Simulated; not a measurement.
# Si₂BH₆Cl: a short trajectory

What does Si₂BH₆Cl do in its first 10 fs at constant energy, with the temperature set to 1500 K?

Method: PBE/6-31G* with D4 dispersion; program: unnamed code, Gaussian basis.

## 1. The relaxed structure

The structure was relaxed beforehand with PBE0-D4/def2-TZVP.

SMILES `[SiH3]B[SiH2]Cl`, 10 atoms, charge 0, spin multiplicity 1.

Atoms are counted from 1 here; the program's logs count them from 0.

Bond lengths: Si1–B2 2.010 Å, Si1–H5 1.489 Å, Si1–H6 1.488 Å, Si1–H7 1.493 Å, B2–Si3 1.996 Å, B2–H8 1.195 Å, Si3–Cl4 2.064 Å, Si3–H9 1.488 Å, Si3–H10 1.490 Å. Angles: B2–Si1–H5 111.5°, B2–Si1–H6 114.1°, B2–Si1–H7 105.9°, H5–Si1–H6 108.7°, H5–Si1–H7 108.3°, H6–Si1–H7 108.1°, Si1–B2–Si3 120.2°, Si1–B2–H8 118.0°, Si3–B2–H8 121.8°, B2–Si3–Cl4 115.2°, B2–Si3–H9 110.2°, B2–Si3–H10 108.1°, Cl4–Si3–H9 107.3°, Cl4–Si3–H10 107.6°, H9–Si3–H10 108.1°.

## 2. The run

File in.yaml:

```yaml
crystal:
  periodic: [false, false, false]
  atoms:
    - {symbol: Si, position_ang: [-1.587774, 0.528372, -0.600581]}
    - {symbol: B, position_ang: [-0.021291, -0.712396, -0.387277]}
    - {symbol: Si, position_ang: [1.515596, -0.198853, 0.777937]}
    - {symbol: Cl, position_ang: [3.129873, -1.484235, 0.723305]}
    - {symbol: H, position_ang: [-2.881124, -0.201485, -0.492226]}
    - {symbol: H, position_ang: [-1.598461, 1.664769, 0.359806]}
    - {symbol: H, position_ang: [-1.479563, 1.088616, -1.980775]}
    - {symbol: H, position_ang: [-0.037030, -1.744465, -0.989818]}
    - {symbol: H, position_ang: [2.012840, 1.153511, 0.407133]}
    - {symbol: H, position_ang: [1.030134, -0.144934, 2.185298]}
basis:
  gaussian: {orbitals: "6-31G*"}
hamiltonian: {xc: {name: PBE}, dispersion: d4}
md: {timestep: 0.5 fs, n_steps: 20, ensemble: nve, temperature: 1500, initial_velocities: maxwell_boltzmann, seed: 91}
```

Command:

```console
> dft run in.yaml --threads 2 --pin off --events-out ev --progress --plain --max-ram 4352MiB
```

Output:

```text
Functional definition: PBE
  name "PBE"
  cite "Perdew, Burke & Ernzerhof, Phys. Rev. Lett. 77, 3865 (1996) doi:10.1103/PhysRevLett.77.3865"
  parent pbe
  parameter kappa = 0.804
  parameter beta = 0.06672455060314922
  exchange = pbe_x(kappa = kappa, mu = beta*pi^2/3)
  correlation = pbe_c(beta = beta)
1048 factors; their error is unknown
mean field evaluation 1: about -29034.1182 eV, gradient 1.9e1 eV
mean field evaluation 2: about -29034.6937 eV, gradient 1.6e1 eV
mean field evaluation 4: about -29035.5412 eV, gradient 9.1e-1 eV
mean field evaluation 8: about -29035.4515 eV, gradient 1.7e-1 eV
mean field -29035.45158645 eV, -1067.0331648662 hartree, gradient 6.5e-5 eV, S^2 0.000000; 0 other end points of the search recorded, 0 dependent functions left out
the calculation of the forces begins
reference -29035.45162738 eV, -1067.0331663704 hartree; 28, 28 occupied and 56, 56 virtual orbitals, 1048 factors
md step     0: t =     0.00 fs  T =  1500.0 K  F+E_penalty+E_count = -29035.68031341 eV  E_kin = 1.551120 eV  conserved = -29034.12919343 eV  (24 SCF iters)
these checks for a lower state are left out or cut short: starts, cluster_reference, orbital_swaps, neighbouring_geometries, increment
1048 factors; their error is unknown
mean field evaluation 16: about -29035.5192 eV, gradient 1.1e0 eV
mean field -29035.43144083 eV, -1067.0324245283 hartree, gradient 9.6e-6 eV, S^2 0.000000; 0 other end points of the search recorded, 0 dependent functions left out
the calculation of the forces begins
reference -29035.43148175 eV, -1067.0324260321 hartree; 28, 28 occupied and 56, 56 virtual orbitals, 1048 factors
md step     1: t =     0.50 fs  T =  1480.8 K  F+E_penalty+E_count = -29035.66016947 eV  E_kin = 1.531265 eV  conserved = -29034.12890447 eV  (28 SCF iters, 3 dispersion substeps)
these checks for a lower state are left out or cut short: starts, cluster_reference, orbital_swaps, neighbouring_geometries, increment
1048 factors; their error is unknown
mean field -29035.38202159 eV, -1067.0306084046 hartree, gradient 9.7e-6 eV, S^2 0.000000; 0 other end points of the search recorded, 0 dependent functions left out
the calculation of the forces begins
reference -29035.38206251 eV, -1067.0306099083 hartree; 28, 28 occupied and 56, 56 virtual orbitals, 1048 factors
md step     2: t =     1.00 fs  T =  1433.6 K  F+E_penalty+E_count = -29035.61080320 eV  E_kin = 1.482424 eV  conserved = -29034.12837884 eV  (28 SCF iters, 3 dispersion substeps)
these checks for a lower state are left out or cut short: starts, cluster_reference, orbital_swaps, neighbouring_geometries, increment
1048 factors; their error is unknown
mean field evaluation 32: about -29035.3110 eV, gradient 1.6e-1 eV
mean field -29035.31102436 eV, -1067.0279993047 hartree, gradient 9.9e-6 eV, S^2 0.000000; 0 other end points of the search recorded, 0 dependent functions left out
the calculation of the forces begins
reference -29035.31106529 eV, -1067.0280008086 hartree; 28, 28 occupied and 56, 56 virtual orbitals, 1048 factors
md step     3: t =     1.50 fs  T =  1365.6 K  F+E_penalty+E_count = -29035.53992831 eV  E_kin = 1.412162 eV  conserved = -29034.12776606 eV  (28 SCF iters, 3 dispersion substeps)
these checks for a lower state are left out or cut short: starts, cluster_reference, orbital_swaps, neighbouring_geometries, increment
1048 factors; their error is unknown
mean field -29035.22763984 eV, -1067.0249349801 hartree, gradient 1.0e-5 eV, S^2 0.000000; 0 other end points of the search recorded, 0 dependent functions left out
the calculation of the forces begins
reference -29035.22768078 eV, -1067.0249364846 hartree; 28, 28 occupied and 56, 56 virtual orbitals, 1048 factors
md step     4: t =     2.00 fs  T =  1285.7 K  F+E_penalty+E_count = -29035.45675192 eV  E_kin = 1.329532 eV  conserved = -29034.12721993 eV  (27 SCF iters, 3 dispersion substeps)
these checks for a lower state are left out or cut short: starts, cluster_reference, orbital_swaps, neighbouring_geometries, increment
1048 factors; their error is unknown
mean field -29035.14023906 eV, -1067.0217230604 hartree, gradient 1.0e-5 eV, S^2 0.000000; 0 other end points of the search recorded, 0 dependent functions left out
the calculation of the forces begins
reference -29035.14028002 eV, -1067.0217245658 hartree; 28, 28 occupied and 56, 56 virtual orbitals, 1048 factors
md step     5: t =     2.50 fs  T =  1201.8 K  F+E_penalty+E_count = -29035.36965019 eV  E_kin = 1.242806 eV  conserved = -29034.12684461 eV  (28 SCF iters, 3 dispersion substeps)
these checks for a lower state are left out or cut short: starts, cluster_reference, orbital_swaps, neighbouring_geometries, increment
1048 factors; their error is unknown
mean field -29035.05476536 eV, -1067.0185819602 hartree, gradient 1.1e-5 eV, S^2 0.000000; 0 other end points of the search recorded, 0 dependent functions left out
the calculation of the forces begins
reference -29035.05480636 eV, -1067.0185834667 hartree; 28, 28 occupied and 56, 56 virtual orbitals, 1048 factors
md step     6: t =     3.00 fs  T =  1119.7 K  F+E_penalty+E_count = -29035.28454751 eV  E_kin = 1.157882 eV  conserved = -29034.12666595 eV  (28 SCF iters, 3 dispersion substeps)
these checks for a lower state are left out or cut short: starts, cluster_reference, orbital_swaps, neighbouring_geometries, increment
1048 factors; their error is unknown
mean field evaluation 64: about -29034.9743 eV, gradient 1.1e-5 eV
mean field -29034.97427043 eV, -1067.0156238260 hartree, gradient 1.1e-5 eV, S^2 0.000000; 0 other end points of the search recorded, 0 dependent functions left out
the calculation of the forces begins
reference -29034.97431146 eV, -1067.0156253338 hartree; 28, 28 occupied and 56, 56 virtual orbitals, 1048 factors
md step     7: t =     3.50 fs  T =  1042.3 K  F+E_penalty+E_count = -29035.20444422 eV  E_kin = 1.077805 eV  conserved = -29034.12663919 eV  (28 SCF iters, 3 dispersion substeps)
these checks for a lower state are left out or cut short: starts, cluster_reference, orbital_swaps, neighbouring_geometries, increment
1048 factors; their error is unknown
mean field -29034.89948443 eV, -1067.0128754910 hartree, gradient 1.1e-5 eV, S^2 0.000000; 0 other end points of the search recorded, 0 dependent functions left out
the calculation of the forces begins
reference -29034.89952549 eV, -1067.0128770001 hartree; 28, 28 occupied and 56, 56 virtual orbitals, 1048 factors
md step     8: t =     4.00 fs  T =   970.2 K  F+E_penalty+E_count = -29035.12999305 eV  E_kin = 1.003305 eV  conserved = -29034.12668812 eV  (28 SCF iters, 3 dispersion substeps)
these checks for a lower state are left out or cut short: starts, cluster_reference, orbital_swaps, neighbouring_geometries, increment
1048 factors; their error is unknown
mean field -29034.82989119 eV, -1067.0103179867 hartree, gradient 1.2e-5 eV, S^2 0.000000; 0 other end points of the search recorded, 0 dependent functions left out
the calculation of the forces begins
reference -29034.82993229 eV, -1067.0103194971 hartree; 28, 28 occupied and 56, 56 virtual orbitals, 1048 factors
md step     9: t =     4.50 fs  T =   903.1 K  F+E_penalty+E_count = -29035.06059691 eV  E_kin = 0.933853 eV  conserved = -29034.12674361 eV  (28 SCF iters, 3 dispersion substeps)
these checks for a lower state are left out or cut short: starts, cluster_reference, orbital_swaps, neighbouring_geometries, increment
1048 factors; their error is unknown
mean field -29034.76474417 eV, -1067.0079238779 hartree, gradient 1.2e-5 eV, S^2 0.000000; 0 other end points of the search recorded, 0 dependent functions left out
the calculation of the forces begins
reference -29034.76478530 eV, -1067.0079253895 hartree; 28, 28 occupied and 56, 56 virtual orbitals, 1048 factors
md step    10: t =     5.00 fs  T =   840.1 K  F+E_penalty+E_count = -29034.99545342 eV  E_kin = 0.868688 eV  conserved = -29034.12676530 eV  (28 SCF iters, 3 dispersion substeps)
these checks for a lower state are left out or cut short: starts, cluster_reference, orbital_swaps, neighbouring_geometries, increment
1048 factors; their error is unknown
mean field -29034.70368689 eV, -1067.0056800641 hartree, gradient 1.2e-5 eV, S^2 0.000000; 0 other end points of the search recorded, 0 dependent functions left out
the calculation of the forces begins
reference -29034.70372805 eV, -1067.0056815768 hartree; 28, 28 occupied and 56, 56 virtual orbitals, 1048 factors
md step    11: t =     5.50 fs  T =   780.8 K  F+E_penalty+E_count = -29034.93419546 eV  E_kin = 0.807450 eV  conserved = -29034.12674551 eV  (28 SCF iters, 3 dispersion substeps)
these checks for a lower state are left out or cut short: starts, cluster_reference, orbital_swaps, neighbouring_geometries, increment
1048 factors; their error is unknown
mean field evaluation 96: about -29034.6469 eV, gradient 5.0e-5 eV
mean field -29034.64691160 eV, -1067.0035936106 hartree, gradient 1.2e-5 eV, S^2 0.000000; 0 other end points of the search recorded, 0 dependent functions left out
the calculation of the forces begins
reference -29034.64695279 eV, -1067.0035951244 hartree; 28, 28 occupied and 56, 56 virtual orbitals, 1048 factors
md step    12: t =     6.00 fs  T =   725.6 K  F+E_penalty+E_count = -29034.87705345 eV  E_kin = 0.750354 eV  conserved = -29034.12669944 eV  (28 SCF iters, 3 dispersion substeps)
these checks for a lower state are left out or cut short: starts, cluster_reference, orbital_swaps, neighbouring_geometries, increment
1048 factors; their error is unknown
mean field -29034.59497416 eV, -1067.0016849449 hartree, gradient 1.2e-5 eV, S^2 0.000000; 0 other end points of the search recorded, 0 dependent functions left out
the calculation of the forces begins
reference -29034.59501537 eV, -1067.0016864597 hartree; 28, 28 occupied and 56, 56 virtual orbitals, 1048 factors
md step    13: t =     6.50 fs  T =   675.0 K  F+E_penalty+E_count = -29034.82465688 eV  E_kin = 0.698002 eV  conserved = -29034.12665443 eV  (28 SCF iters, 3 dispersion substeps)
these checks for a lower state are left out or cut short: starts, cluster_reference, orbital_swaps, neighbouring_geometries, increment
1048 factors; their error is unknown
mean field -29034.54843231 eV, -1066.9999745636 hartree, gradient 1.2e-5 eV, S^2 0.000000; 0 other end points of the search recorded, 0 dependent functions left out
the calculation of the forces begins
reference -29034.54847355 eV, -1066.9999760792 hartree; 28, 28 occupied and 56, 56 virtual orbitals, 1048 factors
md step    14: t =     7.00 fs  T =   629.6 K  F+E_penalty+E_count = -29034.77764700 eV  E_kin = 0.651011 eV  conserved = -29034.12663563 eV  (28 SCF iters, 3 dispersion substeps)
these checks for a lower state are left out or cut short: starts, cluster_reference, orbital_swaps, neighbouring_geometries, increment
1048 factors; their error is unknown
mean field -29034.50748228 eV, -1066.9984696778 hartree, gradient 1.2e-5 eV, S^2 0.000000; 0 other end points of the search recorded, 0 dependent functions left out
the calculation of the forces begins
reference -29034.50752354 eV, -1066.9984711942 hartree; 28, 28 occupied and 56, 56 virtual orbitals, 1048 factors
md step    15: t =     7.50 fs  T =   589.5 K  F+E_penalty+E_count = -29034.73628624 eV  E_kin = 0.609625 eV  conserved = -29034.12666166 eV  (28 SCF iters, 3 dispersion substeps)
these checks for a lower state are left out or cut short: starts, cluster_reference, orbital_swaps, neighbouring_geometries, increment
1048 factors; their error is unknown
mean field -29034.47170884 eV, -1066.9971550281 hartree, gradient 1.2e-5 eV, S^2 0.000000; 0 other end points of the search recorded, 0 dependent functions left out
the calculation of the forces begins
reference -29034.47175012 eV, -1066.9971565452 hartree; 28, 28 occupied and 56, 56 virtual orbitals, 1048 factors
md step    16: t =     8.00 fs  T =   554.6 K  F+E_penalty+E_count = -29034.70019225 eV  E_kin = 0.573456 eV  conserved = -29034.12673669 eV  (28 SCF iters, 3 dispersion substeps)
these checks for a lower state are left out or cut short: starts, cluster_reference, orbital_swaps, neighbouring_geometries, increment
1048 factors; their error is unknown
mean field evaluation 128: about -29034.5344 eV, gradient 6.8e-1 eV
mean field -29034.44004776 eV, -1066.9959915050 hartree, gradient 1.2e-5 eV, S^2 0.000000; 0 other end points of the search recorded, 0 dependent functions left out
the calculation of the forces begins
reference -29034.44008907 eV, -1066.9959930229 hartree; 28, 28 occupied and 56, 56 virtual orbitals, 1048 factors
1048 factors; their error is unknown
mean field -29034.44004776 eV, -1066.9959915050 hartree, gradient 1.2e-5 eV, S^2 0.000000; 1 other end points of the search recorded, 0 dependent functions left out
the calculation of the forces begins
reference -29034.44008907 eV, -1066.9959930229 hartree; 28, 28 occupied and 56, 56 virtual orbitals, 1048 factors
md step    17: t =     8.50 fs  T =   523.6 K  F+E_penalty+E_count = -29034.66830178 eV  E_kin = 0.541456 eV  conserved = -29034.12684582 eV  (26 SCF iters, 3 dispersion substeps)
these checks for a lower state are left out or cut short: starts, cluster_reference, orbital_swaps, neighbouring_geometries, increment
1048 factors; their error is unknown
mean field -29034.41101945 eV, -1066.9949247341 hartree, gradient 1.2e-5 eV, S^2 0.000000; 0 other end points of the search recorded, 0 dependent functions left out
the calculation of the forces begins
reference -29034.41106078 eV, -1066.9949262528 hartree; 28, 28 occupied and 56, 56 virtual orbitals, 1048 factors
md step    18: t =     9.00 fs  T =   495.3 K  F+E_penalty+E_count = -29034.63911739 eV  E_kin = 0.512160 eV  conserved = -29034.12695729 eV  (28 SCF iters, 3 dispersion substeps)
these checks for a lower state are left out or cut short: starts, cluster_reference, orbital_swaps, neighbouring_geometries, increment
1048 factors; their error is unknown
mean field evaluation 160: about -29034.4769 eV, gradient 7.0e-1 eV
mean field -29034.38323186 eV, -1066.9939035592 hartree, gradient 1.2e-5 eV, S^2 0.000000; 0 other end points of the search recorded, 0 dependent functions left out
the calculation of the forces begins
reference -29034.38327321 eV, -1066.9939050787 hartree; 28, 28 occupied and 56, 56 virtual orbitals, 1048 factors
md step    19: t =     9.50 fs  T =   468.2 K  F+E_penalty+E_count = -29034.61122435 eV  E_kin = 0.484201 eV  conserved = -29034.12702380 eV  (28 SCF iters, 3 dispersion substeps)
these checks for a lower state are left out or cut short: starts, cluster_reference, orbital_swaps, neighbouring_geometries, increment
1048 factors; their error is unknown
mean field -29034.35609340 eV, -1066.9929062391 hartree, gradient 1.2e-5 eV, S^2 0.000000; 0 other end points of the search recorded, 0 dependent functions left out
the calculation of the forces begins
reference -29034.35613476 eV, -1066.9929077591 hartree; 28, 28 occupied and 56, 56 virtual orbitals, 1048 factors
1048 factors; their error is unknown
mean field -29034.35609340 eV, -1066.9929062391 hartree, gradient 1.2e-5 eV, S^2 0.000000; 1 other end points of the search recorded, 0 dependent functions left out
the calculation of the forces begins
reference -29034.35613476 eV, -1066.9929077591 hartree; 28, 28 occupied and 56, 56 virtual orbitals, 1048 factors
md step    20: t =    10.00 fs  T =   442.0 K  F+E_penalty+E_count = -29034.58401129 eV  E_kin = 0.457016 eV  conserved = -29034.12699494 eV  (26 SCF iters, 3 dispersion substeps)
Total energy: -29034.58405265 eV, -1067.0012835871 hartree
Atom 0 at    -1.584565     0.507132    -0.668568 Å, force    -0.846071     1.995100     2.220736 eV/Å
Atom 1 at    -0.118253    -0.698338    -0.316403 Å, force     0.123361    -1.585098    -0.288415 eV/Å
Atom 2 at     1.594116    -0.225943     0.844544 Å, force    -3.437616     0.716245    -0.973414 eV/Å
Atom 3 at     3.103601    -1.450413     0.692708 Å, force     2.602756    -1.789994    -0.525085 eV/Å
Atom 4 at    -3.013709    -0.056278    -0.438005 Å, force     0.759617     0.113976    -0.520872 eV/Å
Atom 5 at    -1.442918     1.567976     0.502790 Å, force    -0.422602    -0.193428    -1.026728 eV/Å
Atom 6 at    -1.290245     1.134918    -1.992496 Å, force    -0.234340     0.089453    -0.220586 eV/Å
Atom 7 at    -0.668490    -1.662212    -0.950968 Å, force     1.593316     0.015409     0.769244 eV/Å
Atom 8 at     1.874738     1.171290     0.450500 Å, force     0.355803     0.353861    -0.008561 eV/Å
Atom 9 at     1.274067    -0.333360     2.272017 Å, force    -0.494224     0.284476     0.573682 eV/Å
Dipole moment:    -0.140798     0.050182    -0.097721 e Å
```

Run time: 42 s. Hardware: 2 threads of Intel Xeon at 2.70GHz, shared host; peak memory 0.5 GiB.

## 3. The trajectory

Every 1 steps, with energies from the start:

| time (fs) | T (K) | potential (meV) | conserved (meV) | Si3–H10 (Å) |
| --- | --- | --- | --- | --- |
| 0.0 | 1500 | 0.0 | 0.00 | 1.490 |
| 0.5 | 1481 | 20.1 | 0.29 | 1.514 |
| 1.0 | 1434 | 69.5 | 0.81 | 1.537 |
| 1.5 | 1366 | 140.4 | 1.43 | 1.560 |
| 2.0 | 1286 | 223.6 | 1.97 | 1.581 |
| 2.5 | 1202 | 310.7 | 2.35 | 1.599 |
| 3.0 | 1120 | 395.8 | 2.53 | 1.614 |
| 3.5 | 1042 | 475.9 | 2.55 | 1.626 |
| 4.0 | 970 | 550.3 | 2.51 | 1.634 |
| 4.5 | 903 | 619.7 | 2.45 | 1.639 |
| 5.0 | 840 | 684.9 | 2.43 | 1.639 |
| 5.5 | 781 | 746.1 | 2.45 | 1.636 |
| 6.0 | 726 | 803.3 | 2.49 | 1.628 |
| 6.5 | 675 | 855.7 | 2.54 | 1.617 |
| 7.0 | 630 | 902.7 | 2.56 | 1.602 |
| 7.5 | 590 | 944.0 | 2.53 | 1.584 |
| 8.0 | 555 | 980.1 | 2.46 | 1.563 |
| 8.5 | 524 | 1012.0 | 2.35 | 1.540 |
| 9.0 | 495 | 1041.2 | 2.24 | 1.516 |
| 9.5 | 468 | 1069.1 | 2.17 | 1.491 |
| 10.0 | 442 | 1096.3 | 2.20 | 1.467 |

Positions (Å) and forces (eV/Å) at 10.0 fs:

```xyz
10

Si   -1.585    0.507   -0.669   -0.846    1.995    2.221
B    -0.118   -0.698   -0.316    0.123   -1.585   -0.288
Si    1.594   -0.226    0.845   -3.438    0.716   -0.973
Cl    3.104   -1.450    0.693    2.603   -1.790   -0.525
H    -3.014   -0.056   -0.438    0.760    0.114   -0.521
H    -1.443    1.568    0.503   -0.423   -0.193   -1.027
H    -1.290    1.135   -1.992   -0.234    0.089   -0.221
H    -0.668   -1.662   -0.951    1.593    0.015    0.769
H     1.875    1.171    0.451    0.356    0.354   -0.009
H     1.274   -0.333    2.272   -0.494    0.284    0.574
```

## 4. Summary of results

| quantity | value |
| --- | --- |
| length | 20 steps of 0.5 fs |
| temperature, first and last frame | 1500, 442 K |
| temperature, second half | mean 611 K, from 442 to 840 K |
| swing of the potential | 1096 meV |
| largest change of the conserved energy | 2.56 meV |
| range of Si3–H10 | 1.467 to 1.639 Å |

The conserved energy moves by 2.56 meV, 0.2 % of the potential's swing, so the step is short enough for this stretch. Si3–H10 swings most, by 0.17 Å; no bond breaks. A run of 10 fs gives no averages.
